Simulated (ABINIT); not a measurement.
A run of ABINIT 10.8.3 (patched build) is set up as follows.

File run.abi:

```
# Datasets: one volume each
ndtset 7
getwfk -1
scalecart1 3*0.9795861087
scalecart2 3*0.9864848297
scalecart3 3*0.9932883884
scalecart4 3*1.0000000000
scalecart5 3*1.0066227096
scalecart6 3*1.0131594038
scalecart7 3*1.0196128224

# Pseudopotentials
pp_dirpath "./"
pseudos "Zr.upf, B.upf"

# Structure
acell 3*1.0 Angstrom
rprim
     0.0000000000     2.3250000000     2.3250000000
     2.3250000000     0.0000000000     2.3250000000
     2.3250000000     2.3250000000     0.0000000000
ntypat 2
znucl 40 5
natom 2
typat 1 2
xred
     0.0000000000     0.0000000000     0.0000000000
     0.5000000000     0.5000000000     0.5000000000

# Plane-wave basis
ecut 38.0

# k points
kptopt 1
ngkpt 10 10 10
nshiftk 1
shiftk 0.0 0.0 0.0

# Exchange and correlation
ixc -116133

# Bands and occupations
nband 12
occopt 3
tsmear 0.05 eV

# SCF cycle
nstep 100
tolvrs 1.0e-10

# Output
iomode 3
prtwf 1
prtden 0
prteig 0
prtebands 0
enunit 2
```

Potentials or basis: PseudoDojo NC SR PBEsol v0.4.1 standard.

The run is started by

```sh
$ abinit run.abi > log 2>&1
```

Problem. Predict the bulk modulus.

Solution. 172 GPa (rough).

Problem. What does it give for the equilibrium volume?

Solution. 14.36 Å³/atom (rough: see the caveat).

Energy against volume, from the lowest point:
```
volume (Å³/atom)  energy (meV/atom)
          11.814             283.18
          12.065             213.02
          12.317             153.10
          12.568             102.59
          12.819              60.71
          13.071              26.73
          13.322               0.00
```

Caveat: pressures at fixed basis lie under the slope of the energies; the minimum lies near or beyond the end of the volumes run.

The PBEsol equation of state behind this (2 atoms in its input) took 2.9 min on one thread of Arm Neoverse V1. The host was shared, so the time is rough.
